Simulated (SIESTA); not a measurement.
HfB:

```
Hf B
1.0
     0.00000    2.31000    2.31000
     2.31000    0.00000    2.31000
     2.31000    2.31000    0.00000
Hf B
1 1
Direct
  0.50000 0.50000 0.50000
  0.00000 0.00000 0.00000
```

| Quantity | Value |
| --- | --- |
| Program | SIESTA 5.4.2 |
| Task | single point |
| Functional | PBE |
| Potentials or basis | PseudoDojo 0.4 standard (PBE files) |
| Basis | DZP (energy shift 0.003 Ry; two zetas on semicore shells) |
| Grid cutoff | 800 Ry |
| Energy shift | 0.003 Ry |
| k mesh | 10 × 10 × 10 |
| Occupations | fermi-dirac, width 0.05 eV |
| Spin | no spin polarisation |

On this cell: pressure 31.7 GPa; largest force zero by symmetry; band gap on the k mesh none (metal or under the smearing width).

The same run follows on a disturbed copy (atoms moved at random, drawn with an rms of 0.05 Å):

```
Hf B
1.0
     0.00000    2.31000    2.31000
     2.31000    0.00000    2.31000
     2.31000    2.31000    0.00000
Hf B
1 1
Direct
  0.49679 0.51141 0.50846
  0.99035 0.99461 0.99282
```

Task: What changes?

Result: The energy (extrapolated to zero smearing) moves by +31.8 meV/atom; pressure 32.5 GPa; largest force 1.241 eV/Å; band gap on the k mesh none (metal or under the smearing width).

Forces on the atoms (eV/Å):
```
Hf  -0.890 -0.595 -0.627
B    0.890  0.595  0.627
```

Stress tensor (GPa, compression positive):
```
33.06 -0.55 -0.58
-0.55 32.11 -0.39
-0.58 -0.39 32.21
```

Caveats: short orbitals over semicore shells can move pressures by several GPa; the basis of atomic orbitals isn't converged, which shifts pressures, moduli and gaps; the pressure on the cell as given is tens of GPa (some runs).

Of two timed runs behind this (PBE single point; inputs of 2 atoms), the shorter needed 94 s of wall time and the longer 98 s, on one thread of Arm Neoverse V2. Launch command of the longer: `siesta HfB.fdf > HfB.out 2>&1`. The hosts were shared, so the times are rough.
